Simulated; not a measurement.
# TiC: stress in a strained cell

Aim: deform TiC (equal xy, yz and zx engineering shear strains of -2 %) and compute stress, forces and field gradients with LAPW, PAW and all-electron datasets made for the crystal.

Computed with an electronic-structure code (DFT PBEsol, scalar-relativistic, unless a step's input says otherwise).

## (1) The system as given

It takes space group Fm-3m (No. 225, cubic). Conventional cell: a = 4.328 Å, b = 4.328 Å, c = 4.328 Å, α = 90.00°, β = 90.00°, γ = 90.00°. Ti (site symmetry m-3m) has 6 C at 2.16 Å as nearest neighbours. C (site symmetry m-3m) is surrounded by 6 Ti at 2.16 Å.

Structure file:

```cif
data_structure
_symmetry_space_group_name_H-M 'P 1'
_symmetry_Int_Tables_number 1
_cell_length_a 3.0604
_cell_length_b 3.0604
_cell_length_c 3.0604
_cell_angle_alpha 60.000
_cell_angle_beta 60.000
_cell_angle_gamma 60.000
_cell_volume 20.27
loop_
_atom_site_label
_atom_site_type_symbol
_atom_site_fract_x
_atom_site_fract_y
_atom_site_fract_z
_atom_site_occupancy
Ti1 Ti 0.00000 0.00000 0.00000 1
C1 C 0.50000 0.50000 0.50000 1
```

Atoms are numbered in the order of the input: Ti1, C2.

## (2) The deformed structure

Space group Fm-3m before, R-3m after.

## (3) All-electron LAPW

File input.yaml:

```yaml
crystal:
  lattice:
    - [-0.04328, 2.14236, 2.14236]
    - [2.14236, -0.04328, 2.14236]
    - [2.14236, 2.14236, -0.04328]
  atoms:
    - { symbol: Ti, position: [0.0, 0.0, 0.0] }
    - { symbol: C, position: [0.5, 0.5, 0.5] }
kpoints:
  mp_grid: { grid: [14, 14, 14] }
  band_path:
    path:
      - [0.0, 0.0, 0.0]
      - [0.5, 0.5, 0.5]
      - [0.2551801333, 0.5, 0.7448198667]
      - [-0.2551801333, 0.2551801333, 0.5]
      - [0.0, 0.0, 0.5]
      - [0.0, 0.0, 0.0]
      - [-0.3775900666, 0.0, 0.3775900666]
      - [0.0, 0.3775900666, 0.6224099334]
      - [0.0, 0.5, 0.5]
    npoints: 5
scf:
  occupations: { method: fermi_dirac, width: 0.03 }
hamiltonian:
  xc: pbesol
  pseudopotentials: { kind: all_electron, lapw: { basis_error: 0.00025 } }
output:
  forces: true
  stress: true
  eigenvalues: true
```

Launch:

```
> dft run input.yaml --threads 1 --pin off --max-ram 3072MiB --backend cpu --events-out ev --progress --plain --runs-dir out
```

Log, cut to the lines that bear on the results:

```text
LAPW: plane waves up to 9.774 Å⁻¹, error target 2.5e-4 eV per atom; small_component_spin mean_spin; C in spheres of 0.946 Å, 6 of its electrons in bands, Dirac shells []; Ti in spheres of 1.218 Å, 18 of its electrons in bands, Dirac shells []
[...]
Pseudopotentials: kind: all_electron
Pseudopotential: Ti, LAPW, valence charge 18, Koelling and Harmon's equation, gaussian nucleus
Pseudopotential: C, LAPW, valence charge 6, Koelling and Harmon's equation, gaussian nucleus
Functional definition: PBEsol
[...]
Crystal: 2 atoms, lattice volume = 20.261 Å³
Basis set: ecut = 363.97383261863433 eV, 331 PW (Γ), exchange–correlation at level 2
Bands: 16, of which v1, the nominal top of the filled ones, is band 12 counted from 1 (11 counted from 0)
Symmetry: 12 space group operations
Space group: R-3m (ITA 166), of the structure as read, at distance tolerance 2.7e-5 Å
k-points: 288 of 2744
[...]
SCF iter   1: F=—  HF=-24244.212540 eV  |F-HF|=—  |Δ(HF+E_count)|=         —  Δρ=1.54e-1  dr2=5.93e0  ethr=2.47e-2  ⟨swp⟩=2.0  Hψ=28918  notcnv=0
[...]
the basis was enlarged: its passes take 199.5 KiB over the memory plan, 1 of 1 planned eigensolver slots
[...]
SCF iter   9: F=-24242.003845 eV  HF=-24242.003845 eV  |F-HF|=6.90e-8  |Δ(HF+E_count)|=   3.15e-6  Δρ=8.87e-6  dr2=1.21e-8  ethr=7.27e-9  ⟨swp⟩=3.0  Hψ=13812  notcnv=0
[...]
NSCF: frozen V_eff on 41 k-points
SCF converged after 9 iterations
Free energy (F): -24242.003845 eV
[...]
E sigma→0 (E₀):  -24242.003316 eV
Entropy (-TS):   -0.001058 eV (-0.529 meV/atom)
Fermi energy:    15.055658 eV
[...]
--- Forces (eV/Å), atoms counted from 1 ---
  atom   1  Ti     0.00000000     0.00000000     0.00000000
  atom   2  C      0.00000000    -0.00000000    -0.00000000
[...]
--- Stress (GPa, compression-positive) ---
       -6.112157       3.286406       3.286406
        3.286406      -6.112157       3.286406
        3.286406       3.286406      -6.112157
  P = ⅓ Tr σ = -6.1122 GPa (-61.122 kbar)
--- Band table (eV; the first three rows and the last of 288) ---
  k-point 0: bands = ["-422.6826", "-422.6825", "-422.6825", "-248.2841", "-41.2113", "-17.3565", "-17.3565", "-17.3328", "2.6817", "15.6379", "15.6379", "15.9342", "16.6953", "16.6953", "16.8231", "16.8231"]
[...]
```

Wall time 50 s (1 thread of Arm Neoverse V2, shared host); peak memory 0.73 GiB.

Read from it: pressure -6.11 GPa; no gap.

## (4) PAW on the default files

File input.yaml:

```yaml
crystal:
  lattice:
    - [-0.04328, 2.14236, 2.14236]
    - [2.14236, -0.04328, 2.14236]
    - [2.14236, 2.14236, -0.04328]
  atoms:
    - { symbol: Ti, position: [0.0, 0.0, 0.0] }
    - { symbol: C, position: [0.5, 0.5, 0.5] }
kpoints:
  mp_grid: { grid: [14, 14, 14] }
scf:
  occupations: { method: fermi_dirac, width: 0.03 }
hamiltonian:
  xc: pbesol
  pseudopotentials: { kind: paw }
output:
  forces: true
  stress: true
  eigenvalues: true
  efg: { contact_densities: true }
```

Launch:

```
> dft run input.yaml --threads 1 --pin off --max-ram 3072MiB --backend cpu --events-out ev --progress --plain --runs-dir out
```

Log, cut to the lines that bear on the results:

```text
[...]
Pseudopotentials: kind: paw
Pseudopotential: Ti, paw, valence charge 12, recommended cutoff 420 eV (normal)
Pseudopotential: C, paw, valence charge 4, recommended cutoff 420 eV (normal)
Functional definition: PBEsol
[...]
Crystal: 2 atoms, lattice volume = 20.261 Å³
Basis set: ecut = 420 eV, 393 PW (Γ), exchange–correlation on 48×48×48 points (8 copies of the dense FFT grid, shifted against one another)
Bands: 12, of which v1, the nominal top of the filled ones, is band 8 counted from 1 (7 counted from 0)
Symmetry: 12 space group operations
Space group: R-3m (ITA 166), of the structure as read, at distance tolerance 2.7e-5 Å
k-points: 288 of 2744
[...]
SCF iter   1: F=—  HF=-2722.403535 eV  |F-HF|=—  |Δ(HF+E_count)|=         —  Δρ=1.04e-2  dr2=2.49e-2  ethr=1.77e-3  ⟨swp⟩=4.3  Hψ=16439  notcnv=0
[...]
Fermi energy:    14.613359 eV
[...]
--- Forces (eV/Å), atoms counted from 1 ---
  atom   1  Ti     0.00000000    -0.00000000    -0.00000000
  atom   2  C      0.00000000    -0.00000000     0.00000000
[...]
--- Stress (GPa, compression-positive) ---
       -6.081210       3.284349       3.284349
        3.284349      -6.081210       3.284349
        3.284349       3.284349      -6.081210
  P = ⅓ Tr σ = -6.0812 GPa (-60.812 kbar)
--- PAW observables at the nuclei: V_zz in 10²¹ V/m², potentials from the cell's mean, atoms counted from 1 ---
  atom   1  Ti V_zz =    +0.106053   η = 0.0000   by run symmetry: allowed
            electrostatic potential = -2532.864982 V   contact ρ = 56639.911865 e/Å³
  atom   2  C  V_zz =    +0.155157   η = 0.0000   by run symmetry: allowed
            electrostatic potential = -421.913674 V   contact ρ = 862.798611 e/Å³
--- Band table (eV; the first three rows and the last of 288) ---
  k-point 0: bands = ["-41.6528", "-17.7962", "-17.7962", "-17.7723", "2.2384", "15.1960", "15.1960", "15.4922", "16.2526", "16.2526", "16.3835", "16.3835"]
[...]
```

Run time: 5.4 s. Hardware: 1 thread of Arm Neoverse V2, shared host; peak memory 0.38 GiB.

Read from it: pressure -6.08 GPa; no gap; Vzz Ti1 0.11 (η = 0.00), C2 0.16 (η = 0.00) (10²¹ V/m²).

## (5) All-electron PAW on datasets made for the crystal

input.yaml, as its differences from that of step 4:

```diff
@@ -14,3 +14,3 @@
   xc: pbesol
-  pseudopotentials: { kind: paw }
+  pseudopotentials: { kind: all_electron, datasets: crystal }
 output:
```

Launch:

```
> dft run input.yaml --threads 1 --pin off --max-ram 3072MiB --backend cpu --events-out ev --progress --plain --runs-dir out
```

Log, cut to the lines that bear on the results:

```text
[...]
Pseudopotentials: kind: all_electron
Pseudopotential: Ti, paw, valence charge 12, recommended cutoff 340 eV (normal), Koelling and Harmon's equation, gaussian nucleus
Pseudopotential: C, paw, valence charge 4, recommended cutoff 340 eV (normal), Koelling and Harmon's equation, gaussian nucleus
Functional definition: PBEsol
[...]
Crystal: 2 atoms, lattice volume = 20.261 Å³
Basis set: ecut = 340 eV, 289 PW (Γ), exchange–correlation on 40×40×40 points (8 copies of the dense FFT grid, shifted against one another)
Bands: 12, of which v1, the nominal top of the filled ones, is band 8 counted from 1 (7 counted from 0)
Symmetry: 12 space group operations
Space group: R-3m (ITA 166), of the structure as read, at distance tolerance 2.7e-5 Å
k-points: 288 of 2744
[...]
--- Forces (eV/Å), atoms counted from 1 ---
  atom   1  Ti    -0.00000000    -0.00000000    -0.00000000
  atom   2  C     -0.00000000    -0.00000000     0.00000000
[...]
--- Stress (GPa, compression-positive) ---
       -6.110913       3.286518       3.286518
        3.286518      -6.110913       3.286518
        3.286518       3.286518      -6.110913
  P = ⅓ Tr σ = -6.1109 GPa (-61.109 kbar)
--- PAW observables at the nuclei: V_zz in 10²¹ V/m², potentials from the cell's mean, atoms counted from 1 ---
  atom   1  Ti V_zz =    +0.097774   η = 0.0000   by run symmetry: allowed
            electrostatic potential = -2531.343529 V   contact ρ = 56686.895366 e/Å³
  atom   2  C  V_zz =    +0.161009   η = 0.0000   by run symmetry: allowed
            electrostatic potential = -421.142800 V   contact ρ = 862.945731 e/Å³
--- Band table (eV; the first three rows and the last of 288) ---
  k-point 0: bands = ["-41.2109", "-17.3561", "-17.3561", "-17.3324", "2.6818", "15.6382", "15.6382", "15.9344", "16.6954", "16.6954"]
[...]
```

Run time: 22 s. Hardware: 1 thread of Arm Neoverse V2, shared host; peak memory 0.61 GiB.

Read from it: pressure -6.11 GPa; no gap; Vzz Ti1 0.10 (η = 0.00), C2 0.16 (η = 0.00) (10²¹ V/m²).

## (6) Stress and forces compared

Stress (GPa, compression positive):

| method | xx | yy | zz | yz | xz | xy |
| --- | --- | --- | --- | --- | --- | --- |
| LAPW | -6.11 | -6.11 | -6.11 | 3.29 | 3.29 | 3.29 |
| PAW | -6.08 | -6.08 | -6.08 | 3.28 | 3.28 | 3.28 |
| crystal datasets | -6.11 | -6.11 | -6.11 | 3.29 | 3.29 | 3.29 |

| method | pressure (GPa) | Vzz Ti1 (10²¹ V/m²) | Vzz C2 (10²¹ V/m²) | SCF cycles, all passes |
| --- | --- | --- | --- | --- |
| LAPW | -6.11 | – | – | 9 |
| PAW | -6.08 | 0.11 | 0.16 | 6 |
| crystal datasets | -6.11 | 0.10 | 0.16 | 10 |

## (7) Summary of results

| quantity | value |
| --- | --- |
| pressure | LAPW -6.11, PAW -6.08, crystal datasets -6.11 GPa |
| largest shear or deviatoric stress (LAPW) | 3.29 GPa |

**Reading.** The largest part of the stress beyond the pressure is 3.29 GPa in size; the atoms are carried along and not relaxed. No run of the undeformed cell stands beside it, so the pressure holds what the given cell had before the change. PAW: stress within 0.03 GPa of LAPW. Crystal datasets: stress within 0.01 GPa of LAPW.
